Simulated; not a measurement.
# Sr2Si6N: one candidate of a structure search, part 3 of 3

Where does this trial cell of Sr2Si6N go when cell and atoms are let free?

DFT PBE, scalar-relativistic, plane waves, PAW.

### 6 Full relaxation

The end of the coarse run is made exact in the group found at a tolerance of 0.06 Å and reduced to its primitive cell.

input.yaml

```yaml
crystal:
  lattice:
    - [0.0, 4.5773277008, 4.5773277008]
    - [4.5773277008, 0.0, 4.5773277008]
    - [4.5773277008, 4.5773277008, 0.0]
  atoms:
    - { symbol: Sr, position: [0.25, 0.25, 0.25] }
    - { symbol: Sr, position: [0.75, 0.75, 0.75] }
    - { symbol: Si, position: [0.7854990219, 0.2145009781, 0.2145009781] }
    - { symbol: Si, position: [0.2145009781, 0.7854990219, 0.7854990219] }
    - { symbol: Si, position: [0.2145009781, 0.7854990219, 0.2145009781] }
    - { symbol: Si, position: [0.7854990219, 0.2145009781, 0.7854990219] }
    - { symbol: Si, position: [0.2145009781, 0.2145009781, 0.7854990219] }
    - { symbol: Si, position: [0.7854990219, 0.7854990219, 0.2145009781] }
    - { symbol: "N", position: [0.0, 0.0, 0.0] }
basis:
  ecutwfc: 420
kpoints:
  mp_grid: { grid: [8, 8, 8] }
hamiltonian:
  xc: pbe
scf:
  occupations: { method: gaussian, width: 0.1 }
output:
  forces: true
  stress: true
  eigenvalues: true
relax:
  adjacent_minimum: "off"
  f_tol: 0.01
  max_steps: 80
  cell: { stress_tol: 0.05 }
```

The run is started by

```
dft run input.yaml --threads 1 --pin off --max-ram 2048MiB --backend cpu --events-out ev --progress --plain --runs-dir out
```

The log of the run:

```text
Warning: RAYON_NUM_THREADS=1 ignored (pool sized by the plan → 1); use --threads N
Engine: dft, aarch64-unknown-linux-gnu
Pseudopotentials: kind: paw
Pseudopotential: Sr, paw, valence charge 10, recommended cutoff 420 eV (normal), Sr.paw
Pseudopotential: Si, paw, valence charge 4, recommended cutoff 420 eV (normal), Si.paw
Pseudopotential: N, paw, valence charge 5, recommended cutoff 420 eV (normal), N.paw
Functional definition: PBE
  parameter kappa = 0.804
  parameter beta = 0.06672455060314922
  exchange = pbe_x(kappa = kappa, mu = beta*pi^2/3)
  correlation = pbe_c(beta = beta)
Crystal: 9 atoms, lattice volume = 191.808 Å³
Basis set: ecut = 420 eV, 3719 PW (Γ), exchange–correlation on 90×90×90 points (8 copies of the dense FFT grid, shifted against one another)
Bands: 34, of which v1, the nominal top of the filled ones, is band 25 counted from 1 (24 counted from 0)
Symmetry: 48 space group operations
Space group: Fm-3m (ITA 225), of the structure as read, at distance tolerance 5.8e-5 Å
k-points: 29 of 512
Non-local potential: Sr, projectors of the file, l = 0: 3, l = 1: 2, l = 2: 2
Non-local potential: Si, projectors of the file, l = 0: 2, l = 1: 2, l = 2: 2
Non-local potential: N, projectors of the file, l = 0: 2, l = 1: 2, l = 2: 1
PAW form: soft (Blöchl's): semilocal exchange-correlation on the pseudo side does not see the compensation charge
PAW one-centre angular grid: Sr, 110 points (default); XC on 64 Gauss nodes
PAW one-centre angular grid: Si, 110 points (default); XC on 64 Gauss nodes
PAW one-centre angular grid: N, 110 points (default); XC on 64 Gauss nodes
Initial density: superposition of atomic densities (neutral atoms: chi_scale 0, normalization atom), corrected by the library's trained network
Initial wavefunctions: pseudopotential atomic-orbital guess
Functional: x = pbe(κ = 0.804, μ = 0.2195149727645171), c = pbe(β = 0.06672455060314922)
SCF iter   1: F=—  HF=-11284.259470 eV  |F-HF|=—  |Δ(HF+E_count)|=         —  Δρ=1.04e-2  dr2=3.83e-1  ethr=1.77e-3  ⟨swp⟩=10.8  Hψ=6344  notcnv=0
preconditioner: auto → Kerker (q_TF=auto, 2.173 Å⁻¹)  [metal: Δε(μ)=0.030 eV  Ē_g=10.180 eV  σ=0.100 eV  W_gap=0.17  n_scr=26 (ndim 8)  ℏωp=17.6 eV  f_vac=0.000  D(μ)=5.65/eV (n_scr^D=50)]
SCF iter   2: F=—  HF=-11284.188705 eV  |F-HF|=—  |Δ(HF+E_count)|=   7.08e-2  Δρ=4.17e-3  dr2=3.92e-2  ethr=7.81e-4  ⟨swp⟩=2.1  Hψ=1823  notcnv=0  defer=23
SCF iter   3: F=—  HF=-11284.180989 eV  |F-HF|=—  |Δ(HF+E_count)|=   7.72e-3  Δρ=2.14e-3  dr2=1.60e-2  ethr=7.99e-5  ⟨swp⟩=1.3  Hψ=906  notcnv=0  defer=23
SCF iter   4: F=—  HF=-11284.176065 eV  |F-HF|=—  |Δ(HF+E_count)|=   4.92e-3  Δρ=4.08e-4  dr2=9.21e-4  ethr=3.27e-5  ⟨swp⟩=2.0  Hψ=1306  notcnv=0  defer=23
SCF iter   5: F=—  HF=-11284.175979 eV  |F-HF|=—  |Δ(HF+E_count)|=   8.52e-5  Δρ=2.42e-4  dr2=1.42e-4  ethr=1.88e-6  ⟨swp⟩=2.0  Hψ=1479  notcnv=0  defer=23
SCF iter   6: F=—  HF=-11284.175977 eV  |F-HF|=—  |Δ(HF+E_count)|=   2.18e-6  Δρ=4.55e-5  dr2=1.16e-5  ethr=2.89e-7  ⟨swp⟩=2.0  Hψ=1527  notcnv=0  defer=23
SCF iter   7: F=—  HF=-11284.176085 eV  |F-HF|=—  |Δ(HF+E_count)|=   1.08e-4  Δρ=1.86e-5  dr2=1.63e-6  ethr=2.36e-8  ⟨swp⟩=2.0  Hψ=1275  notcnv=0  defer=48
SCF iter   8: F=-11284.176086 eV  HF=-11284.176086 eV  |F-HF|=1.26e-8  |Δ(HF+E_count)|=   6.55e-7  Δρ=3.86e-6  dr2=4.14e-8  ethr=2.04e-10  ⟨swp⟩=11.2  Hψ=5710  notcnv=0
SCF 1 converged in 8 iterations: F = -11284.176086 eV  dr2 = 4.14e-8
relax step   1: F+E_penalty+E_count = -11284.17608610 eV  Δ(F+E_penalty+E_count) = +0.000e0 eV  max|allowed force component| = 2.133e-3 eV/Å  Δτ_max = 0.0000 Å  P = +0.307 GPa  Ω = 191.808 Å³  (8 SCF iters, dr2 threshold 1.00e-7 eV, accepted)
Crystal: 9 atoms, lattice volume = 194.163 Å³
Basis set: ecut = 420 eV, 3767 PW (Γ), exchange–correlation on 90×90×90 points (8 copies of the dense FFT grid, shifted against one another)
Initial density: handed on by an earlier stage of this run
Initial wavefunctions: those handed on with the density
iter 1 solved again at ethr=4.51e-6 eV; its pass at ethr=3.10e-3 eV (dr2=2.21e-3 eV) is discarded
SCF iter   1: F=—  HF=-11284.177479 eV  |F-HF|=—  |Δ(HF+E_count)|=         —  Δρ=6.34e-4  dr2=2.45e-3  ethr=4.51e-6  ⟨swp⟩=2.0  Hψ=5169  notcnv=0
preconditioner: auto → Kerker (q_TF=auto, 2.169 Å⁻¹)  [metal: Δε(μ)=0.024 eV  Ē_g=10.101 eV  σ=0.100 eV  W_gap=0.14  n_scr=26 (ndim 8)  ℏωp=17.5 eV  f_vac=0.000  D(μ)=6.14/eV (n_scr^D=58)]
SCF iter   2: F=—  HF=-11284.177015 eV  |F-HF|=—  |Δ(HF+E_count)|=   4.64e-4  Δρ=3.89e-4  dr2=9.69e-4  ethr=4.51e-6  ⟨swp⟩=1.0  Hψ=986  notcnv=0
SCF iter   3: F=—  HF=-11284.176701 eV  |F-HF|=—  |Δ(HF+E_count)|=   3.14e-4  Δρ=2.43e-4  dr2=1.68e-4  ethr=1.98e-6  ⟨swp⟩=2.0  Hψ=1442  notcnv=0
SCF iter   4: F=—  HF=-11284.176763 eV  |F-HF|=—  |Δ(HF+E_count)|=   6.27e-5  Δρ=5.66e-5  dr2=1.53e-5  ethr=3.44e-7  ⟨swp⟩=2.0  Hψ=1628  notcnv=0
SCF iter   5: F=—  HF=-11284.176763 eV  |F-HF|=—  |Δ(HF+E_count)|=   2.12e-7  Δρ=1.64e-5  dr2=1.33e-6  ethr=3.13e-8  ⟨swp⟩=2.0  Hψ=1319  notcnv=0
SCF iter   6: F=-11284.176764 eV  HF=-11284.176764 eV  |F-HF|=8.23e-8  |Δ(HF+E_count)|=   2.99e-7  Δρ=6.41e-6  dr2=1.97e-7  ethr=4.82e-10  ⟨swp⟩=7.9  Hψ=4529  notcnv=0
SCF 2 converged in 6 iterations: F = -11284.176764 eV  dr2 = 1.97e-7
relax step   2: F+E_penalty+E_count = -11284.17676365 eV  Δ(F+E_penalty+E_count) = -6.775e-4 eV  max|allowed force component| = 8.354e-3 eV/Å  Δτ_max = 0.0079 Å  P = -0.072 GPa  Ω = 194.163 Å³  energy of the carried Pulay correction = -8.793e-4 eV  (6 SCF iters, dr2 threshold 2.36e-7 eV, accepted)
Crystal: 9 atoms, lattice volume = 193.600 Å³
iter 1 solved again at ethr=2.79e-7 eV; its pass at ethr=3.10e-3 eV (dr2=1.36e-4 eV) is discarded
SCF iter   1: F=—  HF=-11284.177095 eV  |F-HF|=—  |Δ(HF+E_count)|=         —  Δρ=1.61e-4  dr2=1.51e-4  ethr=2.79e-7  ⟨swp⟩=2.0  Hψ=5034  notcnv=0
preconditioner: auto → Kerker (q_TF=auto, 2.170 Å⁻¹)  [metal: Δε(μ)=0.017 eV  Ē_g=10.109 eV  σ=0.100 eV  W_gap=0.10  n_scr=26 (ndim 8)  ℏωp=17.5 eV  f_vac=0.000  D(μ)=6.15/eV (n_scr^D=58)]
SCF iter   2: F=—  HF=-11284.177076 eV  |F-HF|=—  |Δ(HF+E_count)|=   1.89e-5  Δρ=9.57e-5  dr2=5.68e-5  ethr=2.79e-7  ⟨swp⟩=1.2  Hψ=1034  notcnv=0
SCF iter   3: F=—  HF=-11284.177068 eV  |F-HF|=—  |Δ(HF+E_count)|=   7.38e-6  Δρ=6.85e-5  dr2=1.33e-5  ethr=1.16e-7  ⟨swp⟩=2.0  Hψ=1597  notcnv=0
SCF iter   4: F=—  HF=-11284.177070 eV  |F-HF|=—  |Δ(HF+E_count)|=   1.96e-6  Δρ=1.30e-5  dr2=7.19e-7  ethr=2.71e-8  ⟨swp⟩=2.0  Hψ=1622  notcnv=0
SCF iter   5: F=—  HF=-11284.177155 eV  |F-HF|=—  |Δ(HF+E_count)|=   8.45e-5  Δρ=3.88e-6  dr2=6.33e-8  ethr=1.47e-9  ⟨swp⟩=2.0  Hψ=1299  notcnv=0
SCF iter   6: F=-11284.177155 eV  HF=-11284.177155 eV  |F-HF|=3.05e-9  |Δ(HF+E_count)|=   8.86e-9  Δρ=1.43e-6  dr2=1.03e-8  ethr=2.62e-11  ⟨swp⟩=6.2  Hψ=4441  notcnv=0
SCF 3 converged in 6 iterations: F = -11284.177155 eV  dr2 = 1.03e-8
relax step   3: F+E_penalty+E_count = -11284.17715478 eV  Δ(F+E_penalty+E_count) = -3.911e-4 eV  max|allowed force component| = 3.137e-3 eV/Å  Δτ_max = 0.0021 Å  P = +0.009 GPa  Ω = 193.600 Å³  energy of the carried Pulay correction = -6.700e-4 eV  (6 SCF iters, dr2 threshold 1.29e-8 eV, accepted)
Initial wavefunctions: pseudopotential atomic-orbital guess (no wavefunctions were taken with the density)
iter 1 solved again at ethr=8.44e-7 eV; its pass at ethr=3.10e-3 eV (dr2=4.14e-4 eV) is discarded
SCF iter   1: F=—  HF=-11284.177767 eV  |F-HF|=—  |Δ(HF+E_count)|=         —  Δρ=1.85e-5  dr2=1.38e-7  ethr=8.44e-7  ⟨swp⟩=3.1  Hψ=8716  notcnv=0
eigensolver tolerance schedule: the retry pair's looser diagonalisation over-reported the residual by 2987.42 of it (diagonalisation noise at 4.36 of the residual, at the tolerance the schedule requests for it); recorded, not acted on — ethr = c·dr2/N_el stays at c = 1.0e-1
preconditioner: auto → Kerker (q_TF=auto, 2.170 Å⁻¹)  [metal: Δε(μ)=0.018 eV  Ē_g=10.107 eV  σ=0.100 eV  W_gap=0.10  n_scr=26 (ndim 8)  ℏωp=17.5 eV  f_vac=0.000  D(μ)=6.15/eV (n_scr^D=58)]
SCF iter   2: F=—  HF=-11284.177874 eV  |F-HF|=—  |Δ(HF+E_count)|=   1.07e-4  Δρ=9.47e-6  dr2=5.77e-8  ethr=2.82e-10  ⟨swp⟩=3.8  Hψ=2366  notcnv=0
SCF iter   3: F=—  HF=-11284.177874 eV  |F-HF|=—  |Δ(HF+E_count)|=   6.81e-8  Δρ=4.71e-6  dr2=9.94e-9  ethr=1.18e-10  ⟨swp⟩=2.0  Hψ=1388  notcnv=0
SCF iter   4: F=—  HF=-11284.177874 eV  |F-HF|=—  |Δ(HF+E_count)|=   2.15e-8  Δρ=2.08e-6  dr2=2.86e-9  ethr=2.03e-11  ⟨swp⟩=2.8  Hψ=1484  notcnv=0
SCF iter   5: F=—  HF=-11284.177874 eV  |F-HF|=—  |Δ(HF+E_count)|=   5.41e-9  Δρ=4.91e-7  dr2=3.17e-10  ethr=5.84e-12  ⟨swp⟩=2.0  Hψ=1600  notcnv=0
SCF iter   6: F=-11284.177874 eV  HF=-11284.177874 eV  |F-HF|=3.64e-12  |Δ(HF+E_count)|=  3.82e-10  Δρ=8.59e-8  dr2=2.08e-11  ethr=1.00e-12  ⟨swp⟩=7.4  Hψ=4283  notcnv=0
SCF 4 converged in 6 iterations: F = -11284.177874 eV  dr2 = 2.08e-11
relax step   4: F+E_penalty+E_count = -11284.17787431 eV  Δ(F+E_penalty+E_count) = -7.195e-4 eV  max|allowed force component| = 3.093e-3 eV/Å  Δτ_max = 0.0000 Å  P = +0.015 GPa  Ω = 193.600 Å³  stress off target by 1.53e-2 GPa  SCF on the basis re-selected at this cell (its energy is not comparable with the rows above)  (6 SCF iters)
basis re-selected at this cell: Δ(F+E_penalty+E_count) = -7.195e-4 eV, ΔP = +0.006 GPa vs the last step (what re-selecting the basis moved, of the pressure what is left beyond the Pulay correction that the steps carried, after the strain that the cell walked since its last selection, with what the two solves' SCF thresholds leave and, on support functions, any second-order correction that the steps lacked; it is no measure of the basis error at this ecutwfc). This SCF's stress stands 1.53e-2 GPa from its target on what of the cell is left free (relax.cell.stress_tol is 5.00e-2 GPa) and its largest allowed force component is 3.09e-3 eV/Å (relax.f_tol is 1.00e-2 eV/Å): within both
SCF converged after 6 iterations
Free energy (F): -11284.177874 eV
Harris-Foulkes:  -11284.177874 eV  (|F-HF|=3.64e-12)
Internal energy: -11284.147133 eV  (E = F + TS)
E sigma→0 (E₀):  -11284.162504 eV
Entropy (-TS):   -0.030741 eV (-3.416 meV/atom)
Fermi energy:    7.336692 eV
--- Per-component energies (eV) ---
  E_band       = -158.217303
  E_kinetic    = 859.147994
  E_local      = -1954.311793  (includes V_loc(G=0)·N_el)
  E_nonlocal   = 603.097413
  E_hartree    = 561.707272
  E_xc         = -736.311289
  E_vxc        = -678.659493  (∫ρ·V_xc dr)
  E_paw        = -8588.754403  (= ΣΔE_a)
  E_vpaw       = -110.906118  (= ΣTr[D̂ρ^β])
  E_aug_tail   = 0.000135  (compensation charges beyond the density's cutoff)
  E_ewald      = -2028.722463
  E_smearing   = -0.030741  (= −TS)
  E_closure    = -0.000000  (closes the sum)
  Σ components = -11284.177874   (vs F -11284.177874, Δ=0.00e0)
--- Forces (eV/Å), atoms counted from 1 ---
  atom   1  Sr    -0.00000000    -0.00000000    -0.00000000
  atom   2  Sr     0.00000000     0.00000000     0.00000000
  atom   3  Si     0.00309348    -0.00000000     0.00000000
  atom   4  Si    -0.00309348     0.00000000     0.00000000
  atom   5  Si    -0.00000000     0.00309348    -0.00000000
  atom   6  Si    -0.00000000    -0.00309348     0.00000000
  atom   7  Si     0.00000000    -0.00000000     0.00309348
  atom   8  Si    -0.00000000    -0.00000000    -0.00309348
  atom   9  N      0.00000000     0.00000000    -0.00000000
  max |Σ_I F_I| component: 4.39e-17 eV/Å
--- Stress (GPa, compression-positive) ---
        0.015343       0.000000      -0.000000
        0.000000       0.015343      -0.000000
       -0.000000      -0.000000       0.015343
  P = ⅓ Tr σ = 0.0153 GPa (0.153 kbar)
--- Band table (eV; the first three rows and the last of 29) ---
  k-point 0: bands = ["-27.1967", "-27.1894", "-11.2130", "-9.3662", "-9.3662", "-9.3662", "-9.3033", "-9.3033", "-9.3033", "-2.6319", "-2.6319", "-2.6319", "-0.8694", "2.1752", "2.1752", "3.3321", "3.3321", "3.3321", "4.1443", "4.1443", "4.1443", "6.6564", "7.2505", "7.2505", "7.2505", "8.8406", "8.8406", "8.8406", "9.5824", "10.4231", "10.4231", "10.4231", "10.6939", "10.6939"]
  k-point 1: bands = ["-27.1964", "-27.1896", "-11.2149", "-9.3662", "-9.3644", "-9.3644", "-9.3062", "-9.3062", "-9.3021", "-2.6774", "-2.6266", "-2.6266", "-0.7255", "2.0927", "2.0927", "3.1088", "3.4745", "3.4745", "4.1173", "4.1933", "4.1933", "6.8833", "7.0461", "7.2873", "7.2873", "8.2596", "8.2596", "8.8898", "9.7296", "10.6052", "10.6052", "10.6226", "11.2456", "11.2456"]
  k-point 2: bands = ["-27.1956", "-27.1904", "-11.2195", "-9.3628", "-9.3590", "-9.3590", "-9.3141", "-9.3141", "-9.3026", "-2.7647", "-2.6138", "-2.6138", "-0.3737", "1.9433", "1.9433", "2.6310", "3.7726", "3.7726", "4.0566", "4.3305", "4.3305", "6.4560", "7.2907", "7.2907", "7.5587", "7.5587", "7.5643", "9.0251", "10.1037", "10.3335", "10.3335", "10.8023", "10.8023", "11.0589"]
  k-point 28: bands = ["-27.1929", "-27.1929", "-11.2307", "-9.4035", "-9.3563", "-9.3427", "-9.3427", "-9.2858", "-9.2834", "-2.7339", "-2.7339", "-2.6170", "0.7123", "0.9745", "2.1489", "2.8267", "2.8267", "3.9275", "4.3546", "4.3546", "5.0252", "6.7004", "6.7004", "7.0810", "7.1296", "7.3279", "7.3279", "8.3079", "9.2387", "10.0348", "10.0348", "10.0975", "10.7475", "11.4384"]
--- Relaxed structure (3 steps of the walk, 3 accepted, 1 SCFs on fresh bases) ---
  F+E_penalty+E_count = -11284.17787431 eV   max|allowed force component| = 3.093e-3 eV/Å   (the final SCF, on the basis selected at the relaxed cell)
  cell:  # Å, volume = 193.5997 Å³
    - [-6.401061116325085e-34, 4.59153867052229, 4.59153867052229]
    - [4.59153867052229, -6.910598319614645e-34, 4.59153867052229]
    - [4.59153867052229, 4.59153867052229, -2.038148813158236e-34]
  atoms:
    - { symbol: Sr, position: [0.25, 0.25, 0.25] }
    - { symbol: Sr, position: [0.75, 0.75, 0.75] }
    - { symbol: Si, position: [0.7861336428994259, 0.2138663571005741, 0.2138663571005741] }
    - { symbol: Si, position: [0.213866357100574, 0.786133642899426, 0.7861336428994261] }
    - { symbol: Si, position: [0.2138663571005741, 0.7861336428994259, 0.2138663571005741] }
    - { symbol: Si, position: [0.786133642899426, 0.213866357100574, 0.7861336428994261] }
    - { symbol: Si, position: [0.21386635710057414, 0.21386635710057414, 0.7861336428994259] }
    - { symbol: Si, position: [0.786133642899426, 0.786133642899426, 0.213866357100574] }
    - { symbol: N, position: [-1.1053633187288292e-19, 5.263634851089685e-21, 2.631817425544832e-20] }
```

Run time: 37 s. Hardware: 1 thread of Arm Neoverse V2, shared host; peak memory 0.49 GiB.

Step by step:

| step | E - E(step 1) (eV/cell) | largest force component (eV/Å) | pressure (GPa) | volume (Å³) |
| --- | --- | --- | --- | --- |
| 1 | 0.0000 | 0.0021 | 0.31 | 191.81 |
| 2 | -0.0007 | 0.0084 | -0.07 | 194.16 |
| 3 | -0.0011 | 0.0031 | 0.01 | 193.60 |
| 4 | -0.0018 | 0.0031 | 0.02 | 193.60 |

Step 1 is the start. Step 4 repeats the geometry before it on a plane-wave basis chosen anew for that cell, so its energy need not be comparable with the rows above.

Lengths and angles in the start's conventional setting:

|  | before | after | change |
| --- | --- | --- | --- |
| a (Å) | 9.155 | 9.183 | +0.3 % |
| b (Å) | 9.155 | 9.183 | +0.3 % |
| c (Å) | 9.155 | 9.183 | +0.3 % |
| volume (Å³/atom) | 21.31 | 21.51 | +0.9 % |
| shortest distance (Å) | 1.964 | 1.964 | 0.0 % |
| space group (0.01 Å) | Fm-3m | Fm-3m | same |

Forces and stress were held to the start's 48 operations: a distortion of lower symmetry was not tested.

### 7 Results

This closing draws on all 3 parts. Changes of volume or cell count from the first structure of part 1.

| quantity | value |
| --- | --- |
| symmetry at the end (tolerance 0.05 Å) | space group Fm-3m (No. 225) |
| conventional cell | a = 9.183 Å, b = 9.183 Å, c = 9.183 Å, α = 90.00°, β = 90.00°, γ = 90.00° |
| volume | 21.51 Å³/atom |
| energy over the elements (uncorrected; H, N, O, F and Cl as molecules) | +0.35 eV/atom |
| gap on the mesh | none (metal) |

The space group Fm-3m (No. 225) is kept, and the volume per atom grows by 32.9 % from the first guess. With a positive formation energy it can't be a ground state. No finished test with a distortion of lower symmetry is shown, so the end may be a saddle point. A spin-polarised run here lost its starting moments, which speaks against magnetism, though one start doesn't rule it out. Other magnetic orders were not searched.
